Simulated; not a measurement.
# CH6S2Si: one molecule under many settings

Aim: run CH6S2Si under a spread of inputs, and see what each costs and gives.

The runs use an electronic-structure code, Gaussian basis; the settings change from run to run.

### 1 The molecule

The geometry comes from an earlier relaxation with PBE0-D4 in a triple-zeta def2 set; it is a stationary point, not always the lowest conformer.

SMILES `C[SiH](S)S`, 10 atoms, charge 0, spin multiplicity 1.

Atoms are counted from 1 here; the program's logs count them from 0.

Bond lengths: C1–Si2 1.860 Å, C1–H5 1.093 Å, C1–H6 1.092 Å, C1–H7 1.092 Å, Si2–S3 2.139 Å, Si2–S4 2.138 Å, Si2–H8 1.484 Å, S3–H9 1.343 Å, S4–H10 1.344 Å. Angles: Si2–C1–H5 110.6°, Si2–C1–H6 110.8°, Si2–C1–H7 110.0°, H5–C1–H6 108.4°, H5–C1–H7 108.7°, H6–C1–H7 108.4°, C1–Si2–S3 105.5°, C1–Si2–S4 113.5°, C1–Si2–H8 111.7°, S3–Si2–S4 112.3°, S3–Si2–H8 111.5°, S4–Si2–H8 102.6°, Si2–S3–H9 94.6°, Si2–S4–H10 94.5°.

### 2 wB97M-V/def2-TZVPD

Options: finite nuclei, the search for lower states set to light.

in.yaml reads:

```yaml
crystal:
  periodic: [false, false, false]
  atoms:
    - {symbol: C, position_ang: [-1.093307, 0.705559, -0.657794]}
    - {symbol: Si, position_ang: [0.068422, -0.568235, 0.040681]}
    - {symbol: S, position_ang: [0.126937, -0.195288, 2.145766]}
    - {symbol: S, position_ang: [2.013375, -0.522792, -0.844832]}
    - {symbol: H, position_ang: [-2.083977, 0.610118, -0.206250]}
    - {symbol: H, position_ang: [-0.722729, 1.714974, -0.465861]}
    - {symbol: H, position_ang: [-1.186571, 0.572483, -1.737485]}
    - {symbol: H, position_ang: [-0.388336, -1.949417, -0.254238]}
    - {symbol: H, position_ang: [1.052457, -1.136472, 2.395084]}
    - {symbol: H, position_ang: [2.296929, 0.717968, -0.412270]}
basis:
  gaussian: {orbitals: def2-TZVPD, nuclear_model: gaussian}
hamiltonian: {xc: {name: wB97M-V}}
scf: {lower_state_search: light}
output: {forces: true}
```

Launch:

```console
$ dft run in.yaml --threads 2 --pin off --events-out ev --progress --plain --max-ram 4352MiB
```

The program printed, shortened:

```text
Functional definition: wB97M-V
  name "wB97M-V"
  cite "Mardirossian & Head-Gordon, J. Chem. Phys. 144, 214110 (2016) doi:10.1063/1.4952647"
  cite "Becke, J. Chem. Phys. 107, 8554 (1997) doi:10.1063/1.475007"
  cite "Vydrov & Van Voorhis, J. Chem. Phys. 133, 244103 (2010) doi:10.1063/1.3521275"
  # Of w^i u^j: cxij and so on, Table III.
[...]
  gx(w, u) = 1 - cx + cx01*u + cx10*w
  gss(w, u) = css00 + css04*u^4 + css10*w + css20*w^2 + css43*w^4*u^3
  gos(w, u) = cos00 + cos10*w + (cos20 + cos21*u)*w^2 + (cos60 + cos61*u)*w^6
[...]
      + integral(e_c_pw_mod_opposite_spin*gos(b97_w_opposite, b97_u_opposite)) + vv10(b, c)
1356 factors; their error is unknown
447 factors; integrals over basis functions are off by at most 1.9e-5 eV
[...]
mean field -30684.16908814 eV, -1127.6224155124 hartree, gradient 5.7e-5 eV, S^2 0.000000; 0 other end points of the search recorded, 0 dependent functions left out
[...]
reference -30684.16917989 eV, -1127.6224188840 hartree; 29, 29 occupied and 197, 197 virtual orbitals, 1356 factors
Total energy: -30684.16917989 eV, -1127.6224188840 hartree
Atom 0 at    -1.093307     0.705559    -0.657794 Å, force     0.010186    -0.006126    -0.000350 eV/Å
Atom 1 at     0.068422    -0.568235     0.040681 Å, force    -0.104238    -0.129305    -0.065136 eV/Å
Atom 2 at     0.126937    -0.195288     2.145766 Å, force     0.045751    -0.032833     0.024900 eV/Å
Atom 3 at     2.013375    -0.522792    -0.844832 Å, force     0.029819     0.057920     0.015844 eV/Å
Atom 4 at    -2.083977     0.610118    -0.206250 Å, force     0.044639     0.005981    -0.022277 eV/Å
Atom 5 at    -0.722729     1.714974    -0.465861 Å, force    -0.012430    -0.040832    -0.008127 eV/Å
Atom 6 at    -1.186571     0.572483    -1.737485 Å, force    -0.001806     0.010001     0.045955 eV/Å
Atom 7 at    -0.388336    -1.949417    -0.254238 Å, force     0.043553     0.143382     0.038033 eV/Å
Atom 8 at     1.052457    -1.136472     2.395084 Å, force    -0.038130     0.038758    -0.015093 eV/Å
Atom 9 at     2.296929     0.717968    -0.412270 Å, force    -0.017345    -0.046948    -0.013749 eV/Å
Dipole moment:    -0.114356     0.118075    -0.073329 e Å
```

Wall time 28 s (2 threads of Arm Neoverse V1, shared host); peak memory 0.9 GiB.

Largest force 0.178 eV/Å, dipole 0.86 D.

### 3 r2SCAN0/aug-cc-pVDZ

Options: coordinates scaled by 1.25, D4 dispersion.

in.yaml reads:

```yaml
crystal:
  periodic: [false, false, false]
  atoms:
    - {symbol: C, position_ang: [-1.366633, 0.881949, -0.822243]}
    - {symbol: Si, position_ang: [0.085527, -0.710293, 0.050851]}
    - {symbol: S, position_ang: [0.158672, -0.244110, 2.682208]}
    - {symbol: S, position_ang: [2.516719, -0.653490, -1.056040]}
    - {symbol: H, position_ang: [-2.604971, 0.762647, -0.257812]}
    - {symbol: H, position_ang: [-0.903412, 2.143718, -0.582326]}
    - {symbol: H, position_ang: [-1.483214, 0.715604, -2.171856]}
    - {symbol: H, position_ang: [-0.485420, -2.436772, -0.317798]}
    - {symbol: H, position_ang: [1.315572, -1.420589, 2.993855]}
    - {symbol: H, position_ang: [2.871161, 0.897460, -0.515337]}
basis:
  gaussian: {orbitals: aug-cc-pVDZ}
hamiltonian: {xc: {name: r2SCAN0}, dispersion: d4}
```

The command is unchanged.

The program printed, shortened:

```text
Functional definition: r2SCAN0
  name "r2SCAN0"
  cite "Bursch, Neugebauer, Ehlert & Grimme, J. Chem. Phys. 156, 134105 (2022) doi:10.1063/5.0086040"
  cite "Furness, Kaplan, Ning, Perdew & Sun, J. Phys. Chem. Lett. 11, 8208 (2020) doi:10.1021/acs.jpclett.0c02405"
  cite "Furness, Kaplan, Ning, Perdew & Sun, J. Phys. Chem. Lett. 11, 9248 (2020) doi:10.1021/acs.jpclett.0c03077"
  parent r2scan
[...]
1702 factors; their error is unknown
[...]
mean field -30674.10473309 eV, -1127.2525572860 hartree, gradient 1.3e-5 eV, S^2 0.000000; 0 other end points of the search recorded, 0 dependent functions left out
reference -30674.10476195 eV, -1127.2525583467 hartree; 29, 29 occupied and 129, 129 virtual orbitals, 1702 factors
Total energy: -30674.18345331 eV, -1127.2554502010 hartree
```

It took 11 s on 2 threads of Arm Neoverse V1, shared host.

### 4 r2SCANh/6-31G*

This run has unrestricted orbitals, D3(BJ) with three-body dispersion, relativity set to scalar, high accuracy.

in.yaml reads:

```yaml
crystal:
  periodic: [false, false, false]
  atoms:
    - {symbol: C, position_ang: [-1.093307, 0.705559, -0.657794]}
    - {symbol: Si, position_ang: [0.068422, -0.568235, 0.040681]}
    - {symbol: S, position_ang: [0.126937, -0.195288, 2.145766]}
    - {symbol: S, position_ang: [2.013375, -0.522792, -0.844832]}
    - {symbol: H, position_ang: [-2.083977, 0.610118, -0.206250]}
    - {symbol: H, position_ang: [-0.722729, 1.714974, -0.465861]}
    - {symbol: H, position_ang: [-1.186571, 0.572483, -1.737485]}
    - {symbol: H, position_ang: [-0.388336, -1.949417, -0.254238]}
    - {symbol: H, position_ang: [1.052457, -1.136472, 2.395084]}
    - {symbol: H, position_ang: [2.296929, 0.717968, -0.412270]}
basis:
  gaussian: {orbitals: "6-31G*"}
magnetization: {spin_polarized: true, initial_magnetization: 0}
hamiltonian: {xc: {name: r2SCANh}, dispersion: d3bjatm, pseudopotentials: {relativity: scalar}}
accuracy: high
```

Launched as before.

The program printed, shortened:

```text
Functional definition: r2SCANh
  name "r2SCANh"
  cite "Bursch, Neugebauer, Ehlert & Grimme, J. Chem. Phys. 156, 134105 (2022) doi:10.1063/5.0086040"
  cite "Furness, Kaplan, Ning, Perdew & Sun, J. Phys. Chem. Lett. 11, 8208 (2020) doi:10.1021/acs.jpclett.0c02405"
  cite "Furness, Kaplan, Ning, Perdew & Sun, J. Phys. Chem. Lett. 11, 9248 (2020) doi:10.1021/acs.jpclett.0c03077"
  parent r2scan
[...]
1847 factors; integrals over basis functions are off by at most 4.1e-9 eV
[...]
mean field -30748.15847574 eV, -1129.9739821329 hartree, gradient 6.1e-8 eV, S^2 0.000000; 0 other end points of the search recorded, 0 dependent functions left out
reference -30748.15847746 eV, -1129.9739821964 hartree; 29, 29 occupied and 55, 55 virtual orbitals, 1847 factors
Total energy: -30748.24356749 eV, -1129.9771091971 hartree
Relativity: scalar
```

It took 18 s on 2 threads of Arm Neoverse V1, shared host; peak memory 0.63 GiB.

⟨S²⟩ 0.000.

### 5 RPBE/pcseg-2

Set apart from the defaults: charge +1, multiplicity 2, density fitting with cc-pVTZ-jkfit, finite nuclei, D3(BJ) dispersion.

Edit in.yaml of step 4 so:

```diff
@@ -14,5 +14,5 @@
 basis:
-  gaussian: {orbitals: "6-31G*"}
-magnetization: {spin_polarized: true, initial_magnetization: 0}
-hamiltonian: {xc: {name: r2SCANh}, dispersion: d3bjatm, pseudopotentials: {relativity: scalar}}
-accuracy: high
+  gaussian: {orbitals: pcseg-2, fitting: {mean_field: cc-pVTZ-jkfit}, nuclear_model: gaussian}
+total_charge: 1
+magnetization: {spin_polarized: true, initial_magnetization: 1}
+hamiltonian: {xc: {name: RPBE}, dispersion: d3bj}
```

Launched as before.

The program printed:

```text
Functional definition: RPBE
  name "RPBE"
  cite "Hammer, Hansen & Nørskov, Phys. Rev. B 59, 7413 (1999) doi:10.1103/PhysRevB.59.7413"
  cite "Perdew, Burke & Ernzerhof, Phys. Rev. Lett. 77, 3865 (1996) doi:10.1103/PhysRevLett.77.3865"
  parameter kappa = 0.804
  parameter beta = 0.06672455060314922
  exchange = rpbe_x(kappa = kappa, mu = beta*pi^2/3)
  correlation = pbe_c(beta = beta)
622 factors; integrals over basis functions are off by at most 9.1e-1 eV
mean field evaluation 1: about -30661.7935 eV, gradient 5.4e1 eV
mean field evaluation 2: about -30628.9453 eV, gradient 7.9e1 eV
mean field evaluation 4: about -30674.1062 eV, gradient 1.4e1 eV
mean field evaluation 8: about -30675.7661 eV, gradient 4.2e-1 eV
mean field evaluation 16: about -30675.7687 eV, gradient 2.8e-4 eV
mean field evaluation 32: about -30675.3625 eV, gradient 2.2e-5 eV
mean field -30675.76870059 eV, -1127.3137069638 hartree, gradient 4.8e-5 eV, S^2 0.753489; 2 other end points of the search recorded, 0 dependent functions left out
reference -30675.76874934 eV, -1127.3137087553 hartree; 29, 28 occupied and 187, 188 virtual orbitals, 622 factors
Total energy: -30677.42678967 eV, -1127.3746406138 hartree
```

Wall time 13 s (2 threads of Arm Neoverse V1, shared host).

⟨S²⟩ 0.753.

### 6 PBE0/6-31G

Set apart from the defaults: atoms shaken by 0.15 Å.

in.yaml reads:

```yaml
crystal:
  periodic: [false, false, false]
  atoms:
    - {symbol: C, position_ang: [-0.741652, 0.394898, -0.564340]}
    - {symbol: Si, position_ang: [0.160669, -0.364749, -0.075466]}
    - {symbol: S, position_ang: [-0.032623, -0.292216, 2.314545]}
    - {symbol: S, position_ang: [1.723789, -0.340553, -0.970095]}
    - {symbol: H, position_ang: [-2.092613, 0.328058, -0.180787]}
    - {symbol: H, position_ang: [-0.735871, 1.654904, -0.411386]}
    - {symbol: H, position_ang: [-1.218565, 0.563466, -1.845637]}
    - {symbol: H, position_ang: [-0.458076, -2.055195, -0.429555]}
    - {symbol: H, position_ang: [1.320464, -1.116443, 2.306402]}
    - {symbol: H, position_ang: [2.062457, 0.714011, -0.444991]}
basis:
  gaussian: {orbitals: 6-31G}
hamiltonian: {xc: {name: PBE0}}
```

Same command.

The program printed:

```text
Functional definition: PBE0
  name "PBE0"
  cite "Adamo & Barone, J. Chem. Phys. 110, 6158 (1999) doi:10.1063/1.478522"
  cite "Perdew, Burke & Ernzerhof, Phys. Rev. Lett. 77, 3865 (1996) doi:10.1103/PhysRevLett.77.3865"
  parent pbe
  parameter a = 0.25
  parameter kappa = 0.804
  parameter beta = 0.06672455060314922
  exchange = (1 - a)*pbe_x(kappa = kappa, mu = beta*pi^2/3) + a*exact_x
  correlation = pbe_c(beta = beta)
742 factors; integrals over basis functions are off by at most 3.2e-4 eV
mean field evaluation 1: about -30644.5142 eV, gradient 5.4e1 eV
mean field evaluation 2: about -30637.8917 eV, gradient 6.8e1 eV
mean field evaluation 4: about -30652.2470 eV, gradient 3.1e0 eV
mean field evaluation 8: about -30652.4360 eV, gradient 1.4e-1 eV
mean field evaluation 16: about -30652.4361 eV, gradient 6.4e-5 eV
mean field -30652.43607673 eV, -1126.4562488525 hartree, gradient 6.4e-5 eV, S^2 0.000000; 0 other end points of the search recorded, 0 dependent functions left out
reference -30652.43610203 eV, -1126.4562497823 hartree; 29, 29 occupied and 31, 31 virtual orbitals, 742 factors
Total energy: -30652.43610203 eV, -1126.4562497823 hartree
```

Run time: 1.4 s. Hardware: 2 threads of Arm Neoverse V1, shared host.

(Part 1 of 2 ends here.)
